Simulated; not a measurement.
**Zn: a closer look at a trial structure**

The task, for Zn: compute bands, density of states and charges and measure the bulk modulus from energies at several volumes.

Computed with an electronic-structure code (DFT PBE, scalar-relativistic, plane waves, PAW, unless a step's input says otherwise).

### Step 1. The starting structure

It takes space group I4/mmm (No. 139, tetragonal). Conventional cell: a = 3.444 Å, b = 3.444 Å, c = 2.613 Å, α = 90.00°, β = 90.00°, γ = 90.00°. Around Zn (site symmetry 4/mmm) lie 10 Zn at 2.61 to 2.76 Å.

Coordinates:

```
Zn
1.0
    -1.72176    1.72176    1.30636
     1.72176   -1.72176    1.30636
     1.72176    1.72176   -1.30636
Zn
1
Cartesian
  0.0000 0.0000 1.3064
```

The cell was relaxed beforehand at this level, from a distorted copy of a database structure. At a tolerance of 0.05 Å it has space group I4/mmm (No. 139); it has 15.49 Å³/atom, an uncorrected energy of +0.02 eV/atom over the standard state.

### Step 2. Electronic structure at the relaxed geometry

The input, input.yaml:

```yaml
crystal:
  lattice:
    - [-1.7217605744, 1.7217605744, 1.3063561924]
    - [1.7217605744, -1.7217605744, 1.3063561924]
    - [1.7217605744, 1.7217605744, -1.3063561924]
  atoms:
    - { symbol: Zn, position: [0.5, 0.5, 0.0] }
basis:
  ecutwfc: 420
kpoints:
  mp_grid: { grid: [26, 26, 26] }
  band_path:
    path:
      - [[0.0, 0.0, 0.0], [0.0, 0.0, 0.5], [-0.5, 0.5, 0.5], [0.0, 0.0, 0.0], [0.39391886, 0.39391886, -0.39391886]]
      - [[-0.39391886, 0.60608114, 0.39391886], [-0.5, 0.5, 0.5]]
      - [[0.0, 0.0, 0.5], [0.25, 0.25, 0.25], [0.0, 0.5, 0.0], [0.0, 0.0, 0.0]]
    npoints: 14
hamiltonian:
  xc: pbe
scf:
  occupations: { method: gaussian, width: 0.1 }
  n_extra_bands: 6
output:
  forces: true
  stress: true
  eigenvalues: true
  populations: true
  dos: { projected: true, de: 0.02, nscf_kmesh: { grid: [32, 32, 32] } }
  bader: true
```

On the command line:

```bash
> dft run input.yaml --threads 1 --pin off --max-ram 2560MiB --backend cpu --events-out ev --progress --plain --runs-dir out
```

Log:

```text
Warning: RAYON_NUM_THREADS=1 ignored (pool sized by the plan → 1); use --threads N
scf.n_extra_bands = 6 over 6 filled bands (N_el = 12.0): the run solves 12 bands
Engine: dft, x86_64-unknown-linux-gnu
Pseudopotentials: kind: paw
Pseudopotential: Zn, paw, valence charge 12, recommended cutoff 420 eV (normal), Zn.paw
Functional definition: PBE
  parameter kappa = 0.804
  parameter beta = 0.06672455060314922
  exchange = pbe_x(kappa = kappa, mu = beta*pi^2/3)
  correlation = pbe_c(beta = beta)
Crystal: 1 atoms, lattice volume = 15.491 Å³
Basis set: ecut = 420 eV, 325 PW (Γ), exchange–correlation on 40×40×40 points (8 copies of the dense FFT grid, shifted against one another)
Bands: 12, of which v1, the nominal top of the filled ones, is band 6 counted from 1 (5 counted from 0)
Symmetry: 16 space group operations
Space group: I4/mmm (ITA 139), of the structure as read, at distance tolerance 2.5e-5 Å
k-points: 1330 of 17576
Non-local potential: Zn, projectors of the file, l = 0: 2, l = 1: 2, l = 2: 3, l = 3: 1
PAW form: soft (Blöchl's): semilocal exchange-correlation on the pseudo side does not see the compensation charge
PAW one-centre angular grid: Zn, 590 points (default); XC on 64 Gauss nodes
Initial density: superposition of atomic densities (neutral atoms: chi_scale 0, normalization atom), corrected by the library's trained network
Initial wavefunctions: pseudopotential atomic-orbital guess
Functional: x = pbe(κ = 0.804, μ = 0.2195149727645171), c = pbe(β = 0.06672455060314922)
SCF iter   1: F=—  HF=-3319.013340 eV  |F-HF|=—  |Δ(HF+E_count)|=         —  Δρ=2.46e-3  dr2=5.73e-4  ethr=1.77e-3  ⟨swp⟩=4.9  Hψ=95371  notcnv=0  defer=45
preconditioner: auto → none  [metal: Δε(μ)=0.003 eV  Ē_g=20.940 eV  σ=0.100 eV  W_gap=0.02  n_scr=4 (ndim 8)  ℏωp=32.7 eV  f_vac=0.000  D(μ)=0.25/eV (n_scr^D=0)  sad-step TF]
SCF iter   2: F=—  HF=-3319.013050 eV  |F-HF|=—  |Δ(HF+E_count)|=   2.90e-4  Δρ=1.49e-3  dr2=1.85e-4  ethr=4.77e-6  ⟨swp⟩=2.1  Hψ=33811  notcnv=0  defer=80
SCF iter   3: F=—  HF=-3319.012950 eV  |F-HF|=—  |Δ(HF+E_count)|=   9.96e-5  Δρ=5.03e-4  dr2=2.57e-5  ethr=1.54e-6  ⟨swp⟩=2.0  Hψ=20856  notcnv=0  defer=80
SCF iter   4: F=—  HF=-3319.012952 eV  |F-HF|=—  |Δ(HF+E_count)|=   1.58e-6  Δρ=1.66e-4  dr2=2.52e-6  ethr=2.14e-7  ⟨swp⟩=2.0  Hψ=22017  notcnv=0  defer=80
SCF iter   5: F=—  HF=-3319.012951 eV  |F-HF|=—  |Δ(HF+E_count)|=   3.01e-7  Δρ=4.81e-5  dr2=2.23e-7  ethr=2.10e-8  ⟨swp⟩=2.5  Hψ=22149  notcnv=0  defer=80
SCF iter   6: F=-3319.012951 eV  HF=-3319.012951 eV  |F-HF|=3.12e-9  |Δ(HF+E_count)|=   5.19e-8  Δρ=5.38e-6  dr2=2.76e-9  ethr=8.33e-10  ⟨swp⟩=6.6  Hψ=70312  notcnv=0
SCF 1 converged in 6 iterations: F = -3319.012951 eV  dr2 = 2.76e-9
NSCF: frozen V_eff on 115 k-points
NSCF: frozen V_eff on 2393 k-points
SCF converged after 6 iterations
Free energy (F): -3319.012951 eV
Harris-Foulkes:  -3319.012951 eV  (|F-HF|=3.12e-9)
Internal energy: -3319.011687 eV  (E = F + TS)
E sigma→0 (E₀):  -3319.012319 eV
Entropy (-TS):   -0.001264 eV (-1.264 meV/atom)
Fermi energy:    10.656312 eV
--- Per-component energies (eV) ---
  E_band       = 45.947919
  E_kinetic    = 130.903889
  E_local      = -1551.665638  (includes V_loc(G=0)·N_el)
  E_nonlocal   = 610.481317
  E_hartree    = 650.172963
  E_xc         = -137.672872
  E_vxc        = -52.546882  (∫ρ·V_xc dr)
  E_paw        = -1824.694891  (= ΣΔE_a)
  E_vpaw       = -391.567670  (= ΣTr[D̂ρ^β])
  E_aug_tail   = -0.000366  (compensation charges beyond the density's cutoff)
  E_ewald      = -1196.536089
  E_smearing   = -0.001264  (= −TS)
  E_closure    = 0.000000  (closes the sum)
  Σ components = -3319.012951   (vs F -3319.012951, Δ=0.00e0)
--- Forces (eV/Å), atoms counted from 1 ---
  atom   1  Zn    -0.00000000     0.00000000    -0.00000000
  max |Σ_I F_I| component: 9.47e-30 eV/Å
--- Stress (GPa, compression-positive) ---
        0.008283       0.000000       0.000000
        0.000000       0.008283      -0.000000
        0.000000       0.000000       0.014610
  P = ⅓ Tr σ = 0.0104 GPa (0.104 kbar)
--- Band table (eV; the first three rows and the last of 1330) ---
  k-point 0: bands = ["0.5152", "2.8128", "3.1111", "3.3892", "3.3892", "3.6934", "25.2647", "25.2647", "28.0331", "29.7490", "33.9743", "34.3653"]
  k-point 1: bands = ["0.5532", "2.8168", "3.1088", "3.3876", "3.3960", "3.6901", "24.4687", "25.3096", "28.4613", "30.1790", "33.6293", "34.1235"]
  k-point 2: bands = ["0.6661", "2.8295", "3.1025", "3.3828", "3.4161", "3.6801", "22.9824", "25.4432", "28.8228", "31.4737", "32.9066", "33.5701"]
  k-point 1329: bands = ["2.4076", "2.5450", "3.8317", "3.8317", "3.8876", "12.5441", "12.5441", "14.9426", "17.4008", "21.8622", "25.9849", "44.6924"]
--- Löwdin populations: 1 site ---
  site symbol       q [e]
     0     Zn     11.4761
  spilling = 0.043655 (of n_electrons = 12.000000)
--- Bader charges: 1 site ---
  site symbol  charge [e]  shift [e]
     0     Zn      0.0000     0.0000
  estimated error of the sums over rays = 2.3e-7 e
```

Run time: 87 s. Hardware: 1 thread of Intel Xeon at 2.50GHz (Skylake/Cascade Lake), shared host; peak memory 0.6 GiB.

Site by site:

| atom | Löwdin electrons | Bader charge (e) | Bader volume (Å³) |
| --- | --- | --- | --- |
| Zn1 | 11.48 | +0.00 | 15.5 |

The Löwdin counts miss 0.52 of the 12 electrons, which the atomic orbitals do not span, so they are no charges.

From bands.tsv, the levels nearest the Fermi level at the path's corners, in eV from the Fermi level:

```tsv
point	band 3	band 4	band 5	band 6	band 7	band 8	band 9
Γ	-7.54	-7.27	-7.27	-6.96	14.61	14.61	17.38
X	-7.38	-7.19	-6.78	-3.30	-2.52	16.85	18.44
M	-6.83	-6.83	-6.77	1.89	1.89	4.29	6.75
Γ	-7.54	-7.27	-7.27	-6.96	14.61	14.61	17.38
Z	-7.13	-7.13	-6.86	3.25	3.25	4.48	5.09
Z0	-7.13	-7.13	-6.86	3.25	3.25	4.48	5.09
M	-6.83	-6.83	-6.77	1.89	1.89	4.29	6.75
X	-7.38	-7.19	-6.78	-3.30	-2.52	16.85	18.44
P	-7.52	-7.13	-6.84	1.57	2.77	3.42	3.42
N	-7.16	-6.83	-6.74	-1.69	0.62	10.14	10.93
Γ	-7.54	-7.27	-7.27	-6.96	14.61	14.61	17.38
```

Counts of states by energy window (eV from the Fermi level), total and by projection:

```
from  to  total  Zn 4s  Zn 3d
  -8  -7   7.52   0.14   7.36
  -7  -6   1.81   0.11   1.70
  -6  -5   0.22   0.15   0.05
  -5  -4   0.23   0.17   0.03
  -4  -3   0.25   0.18   0.02
  -3  -2   0.27   0.17   0.02
  -2  -1   0.32   0.16   0.01
  -1   0   0.28   0.10   0.01
   0   1   0.25   0.07   0.00
   1   2   0.34   0.12   0.01
   2   3   0.38   0.09   0.00
   3   4   0.36   0.06   0.00
   4   5   0.36   0.04   0.00
   5   6   0.37   0.03   0.00
```

A further 1 or so states lie below the table's range.

### Step 3. Changed: occupations.method tetrahedron, preconditioner kerker, width left out

The input, input.yaml:

```yaml
crystal:
  lattice:
    - [-1.7217605744, 1.7217605744, 1.3063561924]
    - [1.7217605744, -1.7217605744, 1.3063561924]
    - [1.7217605744, 1.7217605744, -1.3063561924]
  atoms:
    - { symbol: Zn, position: [0.5, 0.5, 0.0] }
basis:
  ecutwfc: 420
kpoints:
  mp_grid: { grid: [26, 26, 26] }
hamiltonian:
  xc: pbe
scf:
  occupations: { method: tetrahedron }
  mixing: { preconditioner: kerker }
output:
  forces: true
  eigenvalues: true
  stress: true
```

On the command line:

```bash
> dft run input.yaml --threads 1 --pin off --max-ram 2560MiB --backend cpu --events-out ev --progress --plain --runs-dir out
```

Log, cut to the lines that bear on the results:

```text
Warning: output.forces, output.stress, relax.cell or npt_langevin: where a Kohn–Sham band that disperses or a degenerate level is filled in part under the method tetrahedron, the forces or the stress that this run publishes need not agree with its energy (scf.occupations.method in the [...]
Warning: RAYON_NUM_THREADS=1 ignored (pool sized by the plan → 1); use --threads N
[...]
Pseudopotentials: kind: paw
Pseudopotential: Zn, paw, valence charge 12, recommended cutoff 420 eV (normal), Zn.paw
Functional definition: PBE
[...]
Crystal: 1 atoms, lattice volume = 15.491 Å³
[...]
Free energy (F): -3319.011602 eV
[...]
E sigma→0 (E₀):  -3319.011602 eV
Fermi energy:    10.659052 eV
[...]
--- Forces (eV/Å), atoms counted from 1 ---
  atom   1  Zn     0.00000000     0.00000000    -0.00000000
[...]
--- Stress (GPa, compression-positive) ---
        0.017174       0.000000       0.000000
        0.000000       0.017174       0.000000
        0.000000      -0.000000       0.091557
  P = ⅓ Tr σ = 0.0420 GPa (0.420 kbar)
--- Band table (eV; the first three rows and the last of 1330) ---
  k-point 0: bands = ["0.5156", "2.8124", "3.1120", "3.3897", "3.3897", "3.6930", "25.2649", "25.2649", "28.0331", "29.7499"]
[...]
```

Run time: 30 s. Hardware: 1 thread of Intel Xeon at 2.50GHz (Skylake/Cascade Lake), shared host; peak memory 0.52 GiB.

| run | ending | energy change | pressure (GPa) | gap (eV) | force (eV/Å) | cycles | time |
| --- | --- | --- | --- | --- | --- | --- | --- |
| step 2 | converged | 0 | 0.0 | 0.00 | 0.00 | 6 | 87 s |
| variant | converged | +0.7 meV/atom (σ→0) | 0.0 | 0.00 | 0.00 | 7 | 30 s |

Changing the smearing and mixing moves the energy by +0.7 meV/atom (σ→0 values). Mixing only sets the path, so the shift comes from the other change.

### Step 4. Volume × 0.97

The input, input.yaml:

```yaml
crystal:
  lattice:
    - [-1.7043678643, 1.7043678643, 1.2931597731]
    - [1.7043678643, -1.7043678643, 1.2931597731]
    - [1.7043678643, 1.7043678643, -1.2931597731]
  atoms:
    - { symbol: Zn, position: [0.5, 0.5, 0.0] }
basis:
  ecutwfc: 420
kpoints:
  mp_grid: { grid: [26, 26, 26] }
hamiltonian:
  xc: pbe
scf:
  occupations: { method: gaussian, width: 0.1 }
output:
  forces: true
  stress: true
  eigenvalues: true
relax:
  adjacent_minimum: "off"
  f_tol: 0.01
  max_steps: 30
  cell: { stress_tol: 0.1, fix: [volume] }
```

On the command line:

```bash
> dft run input.yaml --threads 1 --pin off --max-ram 2560MiB --backend cpu --events-out ev --progress --plain --runs-dir out
```

Log:

```text
Warning: RAYON_NUM_THREADS=1 ignored (pool sized by the plan → 1); use --threads N
Engine: dft, x86_64-unknown-linux-gnu
Pseudopotentials: kind: paw
Pseudopotential: Zn, paw, valence charge 12, recommended cutoff 420 eV (normal), Zn.paw
Functional definition: PBE
  parameter kappa = 0.804
  parameter beta = 0.06672455060314922
  exchange = pbe_x(kappa = kappa, mu = beta*pi^2/3)
  correlation = pbe_c(beta = beta)
Crystal: 1 atoms, lattice volume = 15.026 Å³
Basis set: ecut = 420 eV, 293 PW (Γ), exchange–correlation on 40×40×40 points (8 copies of the dense FFT grid, shifted against one another)
Bands: 10, of which v1, the nominal top of the filled ones, is band 6 counted from 1 (5 counted from 0)
Symmetry: 16 space group operations
Space group: I4/mmm (ITA 139), of the structure as read, at distance tolerance 2.5e-5 Å
k-points: 1330 of 17576
Non-local potential: Zn, projectors of the file, l = 0: 2, l = 1: 2, l = 2: 3, l = 3: 1
PAW form: soft (Blöchl's): semilocal exchange-correlation on the pseudo side does not see the compensation charge
PAW one-centre angular grid: Zn, 590 points (default); XC on 64 Gauss nodes
Initial density: superposition of atomic densities (neutral atoms: chi_scale 0, normalization atom), corrected by the library's trained network
Initial wavefunctions: pseudopotential atomic-orbital guess
Functional: x = pbe(κ = 0.804, μ = 0.2195149727645171), c = pbe(β = 0.06672455060314922)
SCF iter   1: F=—  HF=-3319.009877 eV  |F-HF|=—  |Δ(HF+E_count)|=         —  Δρ=2.27e-3  dr2=4.78e-4  ethr=1.77e-3  ⟨swp⟩=4.9  Hψ=85079  notcnv=0
preconditioner: auto → none  [metal: Δε(μ)=0.013 eV  Ē_g=17.354 eV  σ=0.100 eV  W_gap=0.07  n_scr=4 (ndim 8)  ℏωp=33.2 eV  f_vac=0.000  D(μ)=0.24/eV (n_scr^D=0)  sad-step TF]
SCF iter   2: F=—  HF=-3319.009709 eV  |F-HF|=—  |Δ(HF+E_count)|=   1.68e-4  Δρ=1.28e-3  dr2=1.46e-4  ethr=3.98e-6  ⟨swp⟩=2.1  Hψ=31290  notcnv=0
SCF iter   3: F=—  HF=-3319.009637 eV  |F-HF|=—  |Δ(HF+E_count)|=   7.23e-5  Δρ=4.44e-4  dr2=2.31e-5  ethr=1.22e-6  ⟨swp⟩=2.0  Hψ=20159  notcnv=0
SCF iter   4: F=—  HF=-3319.009641 eV  |F-HF|=—  |Δ(HF+E_count)|=   3.37e-6  Δρ=1.82e-4  dr2=2.91e-6  ethr=1.93e-7  ⟨swp⟩=2.1  Hψ=20488  notcnv=0
SCF iter   5: F=—  HF=-3319.009640 eV  |F-HF|=—  |Δ(HF+E_count)|=   7.47e-7  Δρ=4.42e-5  dr2=1.88e-7  ethr=2.43e-8  ⟨swp⟩=2.3  Hψ=20941  notcnv=0
SCF iter   6: F=-3319.009640 eV  HF=-3319.009640 eV  |F-HF|=4.37e-9  |Δ(HF+E_count)|=   5.20e-8  Δρ=7.18e-6  dr2=4.01e-9  ethr=8.33e-10  ⟨swp⟩=5.3  Hψ=63627  notcnv=0
SCF 1 converged in 6 iterations: F = -3319.009640 eV  dr2 = 4.01e-9
relax step   1: F+E_penalty+E_count = -3319.00963980 eV  Δ(F+E_penalty+E_count) = +0.000e0 eV  max|allowed force component| = 0.000e0 eV/Å  Δτ_max = 0.0000 Å  P = +2.345 GPa  Ω = 15.026 Å³  fix = [volume]  reactions: volume +2.345 GPa  (6 SCF iters, dr2 threshold 1.00e-7 eV, accepted)
Initial density: handed on by an earlier stage of this run
Initial wavefunctions: those handed on with the density
iter 1 solved again at ethr=1.38e-8 eV; its pass at ethr=3.10e-3 eV (dr2=1.66e-6 eV) is discarded
SCF iter   1: F=—  HF=-3319.009854 eV  |F-HF|=—  |Δ(HF+E_count)|=         —  Δρ=1.44e-4  dr2=1.90e-6  ethr=1.38e-8  ⟨swp⟩=3.2  Hψ=125107  notcnv=0
preconditioner: auto → none  [metal: Δε(μ)=0.008 eV  Ē_g=17.346 eV  σ=0.100 eV  W_gap=0.04  n_scr=4 (ndim 8)  ℏωp=33.2 eV  f_vac=0.000  D(μ)=0.22/eV (n_scr^D=0)]
SCF iter   2: F=—  HF=-3319.009854 eV  |F-HF|=—  |Δ(HF+E_count)|=   7.51e-8  Δρ=4.89e-5  dr2=3.19e-7  ethr=1.38e-8  ⟨swp⟩=2.0  Hψ=20292  notcnv=0
SCF iter   3: F=—  HF=-3319.009854 eV  |F-HF|=—  |Δ(HF+E_count)|=   6.19e-8  Δρ=5.65e-5  dr2=2.34e-7  ethr=8.33e-10  ⟨swp⟩=5.7  Hψ=72211  notcnv=0
SCF iter   4: F=-3319.009854 eV  HF=-3319.009854 eV  |F-HF|=7.00e-11  |Δ(HF+E_count)|=   9.36e-8  Δρ=3.10e-6  dr2=7.35e-10  ethr=8.33e-10  ⟨swp⟩=3.0  Hψ=52680  notcnv=0
SCF 2 converged in 4 iterations: F = -3319.009854 eV  dr2 = 7.35e-10
relax step   2: F+E_penalty+E_count = -3319.00985367 eV  Δ(F+E_penalty+E_count) = -2.139e-4 eV  max|allowed force component| = 0.000e0 eV/Å  Δτ_max = 0.0000 Å  P = +2.246 GPa  Ω = 15.026 Å³  energy of the carried Pulay correction = +2.301e-6 eV  fix = [volume]  reactions: volume +2.246 GPa  (4 SCF iters, dr2 threshold 1.00e-7 eV, accepted)
iter 1 solved again at ethr=1.01e-8 eV; its pass at ethr=3.10e-3 eV (dr2=1.21e-6 eV) is discarded
SCF iter   1: F=—  HF=-3319.009908 eV  |F-HF|=—  |Δ(HF+E_count)|=         —  Δρ=1.24e-4  dr2=1.41e-6  ethr=1.01e-8  ⟨swp⟩=3.1  Hψ=125303  notcnv=0
preconditioner: auto → none  [metal: Δε(μ)=0.010 eV  Ē_g=17.342 eV  σ=0.100 eV  W_gap=0.06  n_scr=4 (ndim 8)  ℏωp=33.2 eV  f_vac=0.000  D(μ)=0.21/eV (n_scr^D=0)]
SCF iter   2: F=—  HF=-3319.009908 eV  |F-HF|=—  |Δ(HF+E_count)|=   1.22e-8  Δρ=4.10e-5  dr2=2.31e-7  ethr=1.01e-8  ⟨swp⟩=2.2  Hψ=20666  notcnv=0
SCF iter   3: F=—  HF=-3319.009908 eV  |F-HF|=—  |Δ(HF+E_count)|=   2.71e-8  Δρ=4.58e-5  dr2=1.53e-7  ethr=8.33e-10  ⟨swp⟩=5.6  Hψ=71165  notcnv=0
SCF iter   4: F=-3319.009908 eV  HF=-3319.009908 eV  |F-HF|=6.00e-11  |Δ(HF+E_count)|=   5.38e-8  Δρ=2.57e-6  dr2=4.97e-10  ethr=8.33e-10  ⟨swp⟩=2.9  Hψ=51681  notcnv=0
SCF 3 converged in 4 iterations: F = -3319.009908 eV  dr2 = 4.97e-10
relax step   3: F+E_penalty+E_count = -3319.00990786 eV  Δ(F+E_penalty+E_count) = -5.419e-5 eV  max|allowed force component| = 0.000e0 eV/Å  Δτ_max = 0.0000 Å  P = +2.168 GPa  Ω = 15.026 Å³  energy of the carried Pulay correction = +4.217e-6 eV  fix = [volume]  reactions: volume +2.168 GPa  (4 SCF iters, dr2 threshold 1.00e-7 eV, accepted)
Initial wavefunctions: pseudopotential atomic-orbital guess (no wavefunctions were taken with the density)
iter 1 solved again at ethr=5.88e-7 eV; its pass at ethr=3.10e-3 eV (dr2=7.05e-5 eV) is discarded
SCF iter   1: F=—  HF=-3319.009867 eV  |F-HF|=—  |Δ(HF+E_count)|=         —  Δρ=2.49e-4  dr2=1.94e-7  ethr=5.88e-7  ⟨swp⟩=2.2  Hψ=117497  notcnv=0
preconditioner: auto → none  [metal: Δε(μ)=0.010 eV  Ē_g=17.341 eV  σ=0.100 eV  W_gap=0.06  n_scr=4 (ndim 8)  ℏωp=33.2 eV  f_vac=0.000  D(μ)=0.21/eV (n_scr^D=0)]
SCF iter   2: F=—  HF=-3319.009894 eV  |F-HF|=—  |Δ(HF+E_count)|=   2.69e-5  Δρ=1.24e-4  dr2=4.84e-8  ethr=1.62e-9  ⟨swp⟩=2.1  Hψ=18488  notcnv=0
SCF iter   3: F=—  HF=-3319.009903 eV  |F-HF|=—  |Δ(HF+E_count)|=   8.92e-6  Δρ=2.76e-6  dr2=5.69e-10  ethr=4.04e-10  ⟨swp⟩=1.0  Hψ=13300  notcnv=0
SCF iter   4: F=-3319.009903 eV  HF=-3319.009903 eV  |F-HF|=2.73e-12  |Δ(HF+E_count)|=  2.33e-10  Δρ=4.45e-7  dr2=1.42e-11  ethr=1.00e-12  ⟨swp⟩=5.0  Hψ=50188  notcnv=0
SCF 4 converged in 4 iterations: F = -3319.009903 eV  dr2 = 1.42e-11
relax step   4: F+E_penalty+E_count = -3319.00990326 eV  Δ(F+E_penalty+E_count) = +4.596e-6 eV  max|allowed force component| = 0.000e0 eV/Å  Δτ_max = 0.0000 Å  P = +2.166 GPa  Ω = 15.026 Å³  fix = [volume]  reactions: volume +2.166 GPa  stress off target by 1.73e-2 GPa on what of the cell is left free  SCF on the basis re-selected at this cell (its energy is not comparable with the rows above)  (4 SCF iters)
basis re-selected at this cell: Δ(F+E_penalty+E_count) = +4.596e-6 eV, ΔP = -0.002 GPa vs the last step (what re-selecting the basis moved, of the pressure what is left beyond the Pulay correction that the steps carried, after the strain that the cell walked since its last selection, with what the two solves' SCF thresholds leave and, on support functions, any second-order correction that the steps lacked; it is no measure of the basis error at this ecutwfc). This SCF's stress stands 1.73e-2 GPa from its target on what of the cell is left free (relax.cell.stress_tol is 1.00e-1 GPa) and its largest allowed force component is 0.00e0 eV/Å (relax.f_tol is 1.00e-2 eV/Å): within both
SCF converged after 4 iterations
Free energy (F): -3319.009903 eV
Harris-Foulkes:  -3319.009903 eV  (|F-HF|=2.73e-12)
Internal energy: -3319.008849 eV  (E = F + TS)
E sigma→0 (E₀):  -3319.009376 eV
Entropy (-TS):   -0.001054 eV (-1.054 meV/atom)
Fermi energy:    11.130769 eV
--- Per-component energies (eV) ---
  E_band       = 50.546798
  E_kinetic    = 131.194112
  E_local      = -1531.123486  (includes V_loc(G=0)·N_el)
  E_nonlocal   = 610.278388
  E_hartree    = 642.089332
  E_xc         = -137.896913
  E_vxc        = -52.850353  (∫ρ·V_xc dr)
  E_paw        = -1824.449161  (= ΣΔE_a)
  E_vpaw       = -391.129993  (= ΣTr[D̂ρ^β])
  E_aug_tail   = -0.000352  (compensation charges beyond the density's cutoff)
  E_ewald      = -1209.100769
  E_smearing   = -0.001054  (= −TS)
  E_closure    = 0.000000  (closes the sum)
  Σ components = -3319.009903   (vs F -3319.009903, Δ=0.00e0)
--- Forces (eV/Å), atoms counted from 1 ---
  atom   1  Zn    -0.00000000     0.00000000     0.00000000
  max |Σ_I F_I| component: 9.47e-30 eV/Å
--- Stress (GPa, compression-positive) ---
        2.174653       0.000000       0.000000
        0.000000       2.174653      -0.000000
       -0.000000      -0.000000       2.148632
  P = ⅓ Tr σ = 2.1660 GPa (21.660 kbar)
--- Band table (eV; the first three rows and the last of 1330) ---
  k-point 0: bands = ["0.7324", "3.1820", "3.5106", "3.7734", "3.7734", "4.1084", "26.1420", "26.1420", "28.9132", "30.6594"]
  k-point 1: bands = ["0.7714", "3.1862", "3.5080", "3.7716", "3.7807", "4.1048", "25.3185", "26.1883", "29.3527", "31.1048"]
  k-point 2: bands = ["0.8877", "3.1991", "3.5007", "3.7663", "3.8023", "4.0945", "23.7921", "26.3266", "29.7131", "32.4387"]
  k-point 1329: bands = ["2.7551", "2.8825", "4.2509", "4.2509", "4.3132", "13.0551", "13.0551", "15.7286", "17.9766", "22.3048"]
--- Relaxed structure (3 steps of the walk, 3 accepted, 1 SCFs on fresh bases) ---
  F+E_penalty+E_count = -3319.00990326 eV   max|allowed force component| = 0.000e0 eV/Å   (the final SCF, on the basis selected at the relaxed cell)
  cell:  # Å, volume = 15.0258 Å³
    - [-1.7001190405150914, 1.7001190405150914, 1.2996314065550845]
    - [1.7001190405150914, -1.7001190405150914, 1.2996314065550845]
    - [1.7001190405150914, 1.7001190405150914, -1.2996314065550845]
  atoms:
    - { symbol: Zn, position: [0.5, 0.5, -4.452408332678436e-35] }
```

It took 2.2 min on 1 thread of Intel Xeon at 2.50GHz (Skylake/Cascade Lake), shared host; peak memory 0.57 GiB.

Relaxation path:

```
step  E - E(step 1) (eV/cell)  largest force component (eV/Å)  pressure (GPa)  volume (Å³)
   1                   0.0000                          0.0000            2.34        15.03
   2                  -0.0002                          0.0000            2.25        15.03
   3                  -0.0003                          0.0000            2.17        15.03
   4                  -0.0003                          0.0000            2.17        15.03
```

Step 1 is the start. Step 4 repeats the geometry before it on a plane-wave basis chosen anew for that cell, so its energy need not be comparable with the rows above.

Lengths and angles in the start's conventional setting:

|  | before | after | change |
| --- | --- | --- | --- |
| a (Å) | 3.409 | 3.400 | -0.2 % |
| b (Å) | 3.409 | 3.400 | -0.2 % |
| c (Å) | 2.586 | 2.599 | +0.5 % |
| volume (Å³/atom) | 15.03 | 15.03 | 0.0 % |
| shortest distance (Å) | 2.586 | 2.599 | +0.5 % |
| space group (0.01 Å) | I4/mmm | I4/mmm | same |

Forces and stress were held to the start's 16 operations: a distortion of lower symmetry was not tested.

(Part 1 of 3 ends here.)
